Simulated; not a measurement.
**Fe: a line through an energy map**

One line of a two-coordinate grid on Fe (Im-3m, No. 229; 1 atom in the cell): normal strain along x is varied, at normal strain along z = −2.33 %.

Computed with an electronic-structure code (DFT PBE, scalar-relativistic, plane waves, PAW, unless a step's input says otherwise).

**1. The starting structure**

The structure is cubic, space group Im-3m (No. 229). The conventional cell has a = 2.832 Å, b = 2.832 Å, c = 2.832 Å, α = 90.00°, β = 90.00°, γ = 90.00°. Fe (site symmetry m-3m) has 8 Fe at 2.45 Å as nearest neighbours.

Structure file:

```
Fe
1.0
    -1.41578    1.41578    1.41578
     1.41578   -1.41578    1.41578
     1.41578    1.41578   -1.41578
Fe
1
Direct
  0.00000 0.00000 0.00000
```

This cell was relaxed beforehand with the same method: volume 11.35 Å³/atom, gap on the mesh none (metal), site moments up to 2.2 μB.

**2. What is varied**

The energy is mapped over two homogeneous strains (x along [1 0 0], y along [0 1 0], z along [0 0 1] of the conventional cell).

First coordinate, normal strain along x: 7 values from −11.0 %. Second coordinate, normal strain along z: 7 values from −7.00 %.

Nothing else is relaxed (symmetry fixes all fractional coordinates). Energies count from the relaxed crystal. Points are written as (first, second).

**3. Grid point (−11.0 %, −2.33 %)**

File input.yaml:

```yaml
crystal:
  lattice:
    - [-1.2600398249, 1.4157750842, 1.3827875247]
    - [1.2600398249, -1.4157750842, 1.3827875247]
    - [1.2600398249, 1.4157750842, -1.3827875247]
  atoms:
    - { symbol: Fe, position: [0.0, 0.0, 0.0], spin: 2.44 }
basis:
  ecutwfc: 520.0
kpoints:
  mp_grid: { grid: [10, 10, 10] }
hamiltonian:
  xc: pbe
scf:
  occupations: { method: gaussian, width: 0.15 }
output:
  forces: true
  stress: true
  eigenvalues: true
  populations: true
magnetization:
  spin_polarized: true
```

Run with:

```sh
> dft run input.yaml --threads 1 --pin off --max-ram 2048MiB --backend cpu --events-out ev --progress --plain --runs-dir out
```

Output, shortened:

```text
Warning: RAYON_NUM_THREADS=1 ignored (pool sized by the plan → 1); use --threads N
[...]
Pseudopotentials: kind: paw
Pseudopotential: Fe, paw, valence charge 16, recommended cutoff 420 eV (normal), Fe.paw
Functional definition: PBE
[...]
Crystal: 1 atoms, lattice volume = 9.867 Å³
Basis set: ecut = 520 eV, 273 PW (Γ), exchange–correlation on 36×36×36 points (8 copies of the dense FFT grid, shifted against one another)
Bands: 14, of which v1, the nominal top of the filled ones, is band 8 counted from 1 (7 counted from 0)
Symmetry: 8 space group operations
Space group: Immm (ITA 71), of the structure as read, at distance tolerance 2.1e-5 Å
Magnetic group: BNS 71.533 (UNI 631), of the structure as read, at distance tolerance 2.1e-5 Å
k-points: 171 of 1000
[...]
Starting moments: Σ|m| = 2.44 μB on 1 of 1 site
[...]
SCF iter   1: F=—  HF=-4480.433261 eV  |F-HF|=—  |Δ(HF+E_count)|=         —  Δρ=1.68e-1 (↑1.68e-1 ↓6.26e-2)  dr2=2.42e0  dr2_m=5.80e-1  M=1.616 μB ∫|m|=1.629 μB  β_m=0.30  ethr=3.10e-3  ⟨swp⟩=4.9  Hψ=23454  notcnv=0
[...]
SCF iter  10: F=-4480.291808 eV  HF=-4480.291808 eV  |F-HF|=4.11e-10  |Δ(HF+E_count)|=   1.56e-9  Δρ=1.58e-6 (↑1.37e-6 ↓1.58e-6)  dr2=4.02e-10  dr2_m=2.00e-11  M=1.853 μB ∫|m|=1.926 μB  ethr=1.12e-11  ⟨swp⟩=5.2  Hψ=18335  notcnv=0
[...]
SCF converged after 10 iterations
Magnetization: 1.8533 μB (8.9267 up, 7.0733 down)
Absolute magnetization: 1.9266 μB (∫|ρ↑−ρ↓|, with the PAW one-centre terms)
Spin contamination: 0.0219 ħ² per cell (⟨S²⟩ above its minimum at these occupations)
Per-site moments (μB) at R_I (Å): [(1.8726520965246425, 0.9677693777089427)]
Free energy (F): -4480.291808 eV
[...]
E sigma→0 (E₀):  -4480.285792 eV
Entropy (-TS):   -0.012033 eV (-12.033 meV/atom)
Fermi energy:    22.098210 eV
[...]
--- Forces (eV/Å), atoms counted from 1 ---
  atom   1  Fe     0.00000000     0.00000000     0.00000000
[...]
--- Stress (GPa, compression-positive) ---
       51.961057       0.000000       0.000000
        0.000000      28.955697       0.000000
        0.000000       0.000000      31.456319
  P = ⅓ Tr σ = 37.4577 GPa (374.577 kbar)
--- Band table (eV; the first three rows and the last of 342) ---
  k-point 0 ↑: bands = ["-66.1907", "-31.8557", "-31.8554", "-31.7897", "12.6132", "19.0093", "19.7007", "19.8253", "20.5124", "21.2457", "46.3890", "46.8397", "49.5602", "53.4471"]
[...]
--- Löwdin populations: 1 site ---
  site symbol       q [e]    m [muB]
     0     Fe     15.7935     1.9026
  spilling = 0.012903 (of n_electrons = 16.000000)
```

It took 7.1 s on 1 thread of Arm Neoverse V1, shared host; peak memory 0.32 GiB.

That is 208 meV/atom from the zero.

**4. Grid point (−7.3 %, −2.33 %)**

Edit input.yaml of step 3 so:

```diff
@@ -2,5 +2,5 @@
   lattice:
-    - [-1.2600398249, 1.4157750842, 1.3827875247]
-    - [1.2600398249, -1.4157750842, 1.3827875247]
-    - [1.2600398249, 1.4157750842, -1.3827875247]
+    - [-1.3119987705, 1.4157750842, 1.3827875247]
+    - [1.3119987705, -1.4157750842, 1.3827875247]
+    - [1.3119987705, 1.4157750842, -1.3827875247]
   atoms:
```

Run with:

```sh
> dft run input.yaml --threads 1 --pin off --max-ram 2048MiB --backend cpu --events-out ev --progress --plain --runs-dir out
```

Output, shortened:

```text
[...]
SCF converged after 9 iterations
Magnetization: 2.0172 μB (9.0086 up, 6.9914 down)
Absolute magnetization: 2.1053 μB (∫|ρ↑−ρ↓|, with the PAW one-centre terms)
Spin contamination: 0.0268 ħ² per cell (⟨S²⟩ above its minimum at these occupations)
Per-site moments (μB) at R_I (Å): [(2.045226398774981, 0.9794474564946658)]
Free energy (F): -4480.402752 eV
[...]
E sigma→0 (E₀):  -4480.397640 eV
Entropy (-TS):   -0.010223 eV (-10.223 meV/atom)
Fermi energy:    21.065002 eV
[...]
--- Forces (eV/Å), atoms counted from 1 ---
  atom   1  Fe     0.00000000     0.00000000     0.00000000
[...]
--- Stress (GPa, compression-positive) ---
       34.695692       0.000000       0.000000
        0.000000      19.065649       0.000000
        0.000000       0.000000      22.139957
  P = ⅓ Tr σ = 25.3004 GPa (253.004 kbar)
--- Band table (eV; the first three rows and the last of 342) ---
  k-point 0 ↑: bands = ["-67.2225", "-32.9257", "-32.9246", "-32.8977", "11.8130", "18.2025", "18.5657", "18.6927", "19.6374", "20.0703", "45.3798", "45.8595", "47.2993", "51.9550"]
[...]
--- Löwdin populations: 1 site ---
  site symbol       q [e]    m [muB]
     0     Fe     15.7875     2.0741
  spilling = 0.013283 (of n_electrons = 16.000000)
```

It took 7.1 s on 1 thread of Arm Neoverse V1, shared host; peak memory 0.32 GiB.

On the map this point reads 97 meV/atom.

**5. Point (−3.7 %, −2.33 %)**

Edit input.yaml of step 4 so:

```diff
@@ -2,5 +2,5 @@
   lattice:
-    - [-1.3119987705, 1.4157750842, 1.3827875247]
-    - [1.3119987705, -1.4157750842, 1.3827875247]
-    - [1.3119987705, 1.4157750842, -1.3827875247]
+    - [-1.3638161386, 1.4157750842, 1.3827875247]
+    - [1.3638161386, -1.4157750842, 1.3827875247]
+    - [1.3638161386, 1.4157750842, -1.3827875247]
   atoms:
```

Run with:

```sh
> dft run input.yaml --threads 1 --pin off --max-ram 2048MiB --backend cpu --events-out ev --progress --plain --runs-dir out
```

Output, shortened:

```text
[...]
SCF converged after 9 iterations
Magnetization: 2.0956 μB (9.0478 up, 6.9522 down)
Absolute magnetization: 2.2014 μB (∫|ρ↑−ρ↓|, with the PAW one-centre terms)
Spin contamination: 0.0314 ħ² per cell (⟨S²⟩ above its minimum at these occupations)
Per-site moments (μB) at R_I (Å): [(2.1352152415072094, 0.99141823228717)]
Free energy (F): -4480.468172 eV
[...]
E sigma→0 (E₀):  -4480.463224 eV
Entropy (-TS):   -0.009895 eV (-9.895 meV/atom)
Fermi energy:    20.095854 eV
[...]
--- Forces (eV/Å), atoms counted from 1 ---
  atom   1  Fe     0.00000000     0.00000000    -0.00000000
[...]
--- Stress (GPa, compression-positive) ---
       17.506311       0.000000       0.000000
        0.000000      10.790739      -0.000000
        0.000000      -0.000000      14.500935
  P = ⅓ Tr σ = 14.2660 GPa (142.660 kbar)
--- Band table (eV; the first three rows and the last of 342) ---
  k-point 0 ↑: bands = ["-68.1485", "-33.8902", "-33.8846", "-33.8776", "11.0928", "17.4749", "17.5628", "17.6944", "18.8237", "19.0087", "44.4226", "44.9399", "45.2933", "50.5984"]
[...]
--- Löwdin populations: 1 site ---
  site symbol       q [e]    m [muB]
     0     Fe     15.7836     2.1606
  spilling = 0.013524 (of n_electrons = 16.000000)
```

It took 7.1 s on 1 thread of Arm Neoverse V1, shared host; peak memory 0.32 GiB.

That is 31 meV/atom from the zero.

**6. The run at (0.0 %, −2.33 %)**

Edit input.yaml of step 5 so:

```diff
@@ -2,5 +2,5 @@
   lattice:
-    - [-1.3638161386, 1.4157750842, 1.3827875247]
-    - [1.3638161386, -1.4157750842, 1.3827875247]
-    - [1.3638161386, 1.4157750842, -1.3827875247]
+    - [-1.4157750842, 1.4157750842, 1.3827875247]
+    - [1.4157750842, -1.4157750842, 1.3827875247]
+    - [1.4157750842, 1.4157750842, -1.3827875247]
   atoms:
```

Run with:

```sh
> dft run input.yaml --threads 1 --pin off --max-ram 2048MiB --backend cpu --events-out ev --progress --plain --runs-dir out
```

Output, shortened:

```text
Warning: RAYON_NUM_THREADS=1 ignored (pool sized by the plan → 1); use --threads N
[...]
[... 3 set-up lines as earlier in the session ...]
[...]
Crystal: 1 atoms, lattice volume = 11.087 Å³
Basis set: ecut = 520 eV, 321 PW (Γ), exchange–correlation on 40×40×40 points (8 copies of the dense FFT grid, shifted against one another)
Bands: 14, of which v1, the nominal top of the filled ones, is band 8 counted from 1 (7 counted from 0)
Symmetry: 16 space group operations
Space group: I4/mmm (ITA 139), of the structure as read, at distance tolerance 2.2e-5 Å
Magnetic group: BNS 139.531 (UNI 1191), of the structure as read, at distance tolerance 2.2e-5 Å
k-points: 102 of 1000
[...]
Starting moments: Σ|m| = 2.44 μB on 1 of 1 site
[...]
Absolute magnetization: 2.2455 μB (∫|ρ↑−ρ↓|, with the PAW one-centre terms)
Spin contamination: 0.0353 ħ² per cell (⟨S²⟩ above its minimum at these occupations)
Per-site moments (μB) at R_I (Å): [(2.1744287276216236, 1.003735455492526)]
Free energy (F): -4480.493875 eV
[...]
E sigma→0 (E₀):  -4480.489335 eV
Entropy (-TS):   -0.009081 eV (-9.081 meV/atom)
Fermi energy:    19.164148 eV
[...]
--- Forces (eV/Å), atoms counted from 1 ---
  atom   1  Fe    -0.00000000    -0.00000000     0.00000000
[...]
--- Stress (GPa, compression-positive) ---
        3.218050       0.000000       0.000000
        0.000000       3.218050       0.000000
       -0.000000      -0.000000       7.744017
  P = ⅓ Tr σ = 4.7267 GPa (47.267 kbar)
--- Band table (eV; the first three rows and the last of 204) ---
  k-point 0 ↑: bands = ["-69.0027", "-34.7779", "-34.7779", "-34.7656", "10.4309", "16.6671", "16.8053", "16.8053", "17.9580", "18.0853", "43.4916", "43.4916", "44.0532", "49.1548"]
[...]
--- Löwdin populations: 1 site ---
  site symbol       q [e]    m [muB]
     0     Fe     15.7792     2.1959
  spilling = 0.013799 (of n_electrons = 16.000000)
```

Run time: 4.4 s. Hardware: 1 thread of Arm Neoverse V1, shared host; peak memory 0.29 GiB.

Energy on the map's scale: 6 meV/atom.

**7. Grid point (3.7 %, −2.33 %)**

Edit input.yaml of step 6 so:

```diff
@@ -2,5 +2,5 @@
   lattice:
-    - [-1.4157750842, 1.4157750842, 1.3827875247]
-    - [1.4157750842, -1.4157750842, 1.3827875247]
-    - [1.4157750842, 1.4157750842, -1.3827875247]
+    - [-1.4677340298, 1.4157750842, 1.3827875247]
+    - [1.4677340298, -1.4157750842, 1.3827875247]
+    - [1.4677340298, 1.4157750842, -1.3827875247]
   atoms:
```

Run with:

```sh
> dft run input.yaml --threads 1 --pin off --max-ram 2048MiB --backend cpu --events-out ev --progress --plain --runs-dir out
```

Output, shortened:

```text
[...]
SCF converged after 10 iterations
Magnetization: 2.1513 μB (9.0757 up, 6.9243 down)
Absolute magnetization: 2.2795 μB (∫|ρ↑−ρ↓|, with the PAW one-centre terms)
Spin contamination: 0.0384 ħ² per cell (⟨S²⟩ above its minimum at these occupations)
Per-site moments (μB) at R_I (Å): [(2.2059017709098816, 1.01635543510619)]
Free energy (F): -4480.488050 eV
[...]
E sigma→0 (E₀):  -4480.483037 eV
Entropy (-TS):   -0.010026 eV (-10.026 meV/atom)
Fermi energy:    18.291806 eV
[...]
--- Forces (eV/Å), atoms counted from 1 ---
  atom   1  Fe    -0.00000000     0.00000000    -0.00000000
[...]
--- Stress (GPa, compression-positive) ---
       -6.929616       0.000000       0.000000
        0.000000      -3.060054      -0.000000
        0.000000      -0.000000       1.532418
  P = ⅓ Tr σ = -2.8191 GPa (-28.191 kbar)
--- Band table (eV; the first three rows and the last of 342) ---
  k-point 0 ↑: bands = ["-69.7944", "-35.6051", "-35.5994", "-35.5835", "9.8165", "15.8635", "16.0042", "16.1745", "17.0441", "17.2965", "41.8647", "42.5753", "43.1847", "47.5775"]
[...]
--- Löwdin populations: 1 site ---
  site symbol       q [e]    m [muB]
     0     Fe     15.7767     2.2254
  spilling = 0.013958 (of n_electrons = 16.000000)
```

It took 7.4 s on 1 thread of Arm Neoverse V1, shared host; peak memory 0.33 GiB.

On the map this point reads 11 meV/atom.

**8. Grid point (7.3 %, −2.33 %)**

Edit input.yaml of step 7 so:

```diff
@@ -2,5 +2,5 @@
   lattice:
-    - [-1.4677340298, 1.4157750842, 1.3827875247]
-    - [1.4677340298, -1.4157750842, 1.3827875247]
-    - [1.4677340298, 1.4157750842, -1.3827875247]
+    - [-1.5195513979, 1.4157750842, 1.3827875247]
+    - [1.5195513979, -1.4157750842, 1.3827875247]
+    - [1.5195513979, 1.4157750842, -1.3827875247]
   atoms:
```

Run with:

```sh
> dft run input.yaml --threads 1 --pin off --max-ram 2048MiB --backend cpu --events-out ev --progress --plain --runs-dir out
```

Output, shortened:

```text
[...]
SCF converged after 10 iterations
Magnetization: 2.2398 μB (9.1199 up, 6.8801 down)
Absolute magnetization: 2.3702 μB (∫|ρ↑−ρ↓|, with the PAW one-centre terms)
Spin contamination: 0.0416 ħ² per cell (⟨S²⟩ above its minimum at these occupations)
Per-site moments (μB) at R_I (Å): [(2.2957555144039956, 1.02923146696197)]
Free energy (F): -4480.462798 eV
[...]
E sigma→0 (E₀):  -4480.457619 eV
Entropy (-TS):   -0.010356 eV (-10.356 meV/atom)
Fermi energy:    17.527183 eV
[...]
--- Forces (eV/Å), atoms counted from 1 ---
  atom   1  Fe     0.00000000     0.00000000     0.00000000
[...]
--- Stress (GPa, compression-positive) ---
      -12.534983       0.000000       0.000000
        0.000000      -7.285622       0.000000
        0.000000       0.000000      -3.326326
  P = ⅓ Tr σ = -7.7156 GPa (-77.156 kbar)
--- Band table (eV; the first three rows and the last of 342) ---
  k-point 0 ↑: bands = ["-70.5295", "-36.3658", "-36.3559", "-36.3535", "9.2428", "15.1320", "15.2689", "15.5541", "16.1843", "16.5673", "40.3931", "41.6633", "42.3229", "46.0932"]
[...]
--- Löwdin populations: 1 site ---
  site symbol       q [e]    m [muB]
     0     Fe     15.7763     2.3146
  spilling = 0.013982 (of n_electrons = 16.000000)
```

Wall time 7.5 s (1 thread of Arm Neoverse V1, shared host); peak memory 0.33 GiB.

That is 37 meV/atom from the zero.

**9. Grid point (11.0 %, −2.33 %)**

Edit input.yaml of step 8 so:

```diff
@@ -2,5 +2,5 @@
   lattice:
-    - [-1.5195513979, 1.4157750842, 1.3827875247]
-    - [1.5195513979, -1.4157750842, 1.3827875247]
-    - [1.5195513979, 1.4157750842, -1.3827875247]
+    - [-1.5715103435, 1.4157750842, 1.3827875247]
+    - [1.5715103435, -1.4157750842, 1.3827875247]
+    - [1.5715103435, 1.4157750842, -1.3827875247]
   atoms:
```

Run with:

```sh
> dft run input.yaml --threads 1 --pin off --max-ram 2048MiB --backend cpu --events-out ev --progress --plain --runs-dir out
```

Output, shortened:

```text
Warning: RAYON_NUM_THREADS=1 ignored (pool sized by the plan → 1); use --threads N
[...]
[... 3 set-up lines as earlier in the session ...]
[...]
Crystal: 1 atoms, lattice volume = 12.306 Å³
Basis set: ecut = 520 eV, 337 PW (Γ), exchange–correlation on 40×40×40 points (8 copies of the dense FFT grid, shifted against one another)
Bands: 14, of which v1, the nominal top of the filled ones, is band 8 counted from 1 (7 counted from 0)
[... 1 set-up line as earlier in the session ...]
Space group: Immm (ITA 71), of the structure as read, at distance tolerance 2.3e-5 Å
Magnetic group: BNS 71.533 (UNI 631), of the structure as read, at distance tolerance 2.3e-5 Å
k-points: 171 of 1000
[...]
Starting moments: Σ|m| = 2.44 μB on 1 of 1 site
[...]
Spin contamination: 0.0465 ħ² per cell (⟨S²⟩ above its minimum at these occupations)
Per-site moments (μB) at R_I (Å): [(2.4140825366274323, 1.0424231003486293)]
Free energy (F): -4480.425841 eV
[...]
E sigma→0 (E₀):  -4480.420217 eV
Entropy (-TS):   -0.011248 eV (-11.248 meV/atom)
Fermi energy:    16.819314 eV
[...]
--- Forces (eV/Å), atoms counted from 1 ---
  atom   1  Fe     0.00000000     0.00000000     0.00000000
[...]
--- Stress (GPa, compression-positive) ---
      -16.148931       0.000000       0.000000
        0.000000      -9.869055       0.000000
        0.000000       0.000000      -6.565093
  P = ⅓ Tr σ = -10.8610 GPa (-108.610 kbar)
--- Band table (eV; the first three rows and the last of 342) ---
  k-point 0 ↑: bands = ["-71.2386", "-37.1004", "-37.0927", "-37.0808", "8.7106", "14.4371", "14.5685", "14.9481", "15.3679", "15.8537", "39.0678", "40.7562", "41.4672", "44.7247"]
[...]
--- Löwdin populations: 1 site ---
  site symbol       q [e]    m [muB]
     0     Fe     15.7734     2.4331
  spilling = 0.014163 (of n_electrons = 16.000000)
```

Wall time 7.5 s (1 thread of Arm Neoverse V1, shared host); peak memory 0.33 GiB.

On the map this point reads 74 meV/atom.

**10. What came out**

| normal strain along x (%) | step | energy (meV/atom) | slope (meV/atom per %) | pressure (GPa) | magnetic moment (μB per cell) | absolute magnetic moment (μB per cell) |
| --- | --- | --- | --- | --- | --- | --- |
| −11.0 | 3 | 208 | −36.0 | 37.5 | 1.85 | 1.93 |
| −7.3 | 4 | 97 | −24.0 | 25.3 | 2.02 | 2.10 |
| −3.7 | 5 | 31 | −12.1 | 14.3 | 2.10 | 2.20 |
| 0.0 | 6 | 6 | −2.2 | 4.7 | 2.12 | 2.25 |
| 3.7 | 7 | 11 | 4.8 | −2.8 | 2.15 | 2.28 |
| 7.3 | 8 | 37 | 8.7 | −7.7 | 2.24 | 2.37 |
| 11.0 | 9 | 74 | 11.2 | −10.9 | 2.35 | 2.49 |

Energies count from the relaxed crystal. Slopes come from the forces and the stress, not from differences of energies.

In words: Along the line the energy is lowest at 0.0 %, 6 meV/atom from the zero. The highest point, at −11.0 %, lies 202 meV/atom above the lowest. This is one cut through a surface in two coordinates; the map's lowest point lies off it. The cutoff or the k-mesh is coarse on purpose, so the map is rough. The settings are coarse, so take the values as rough.
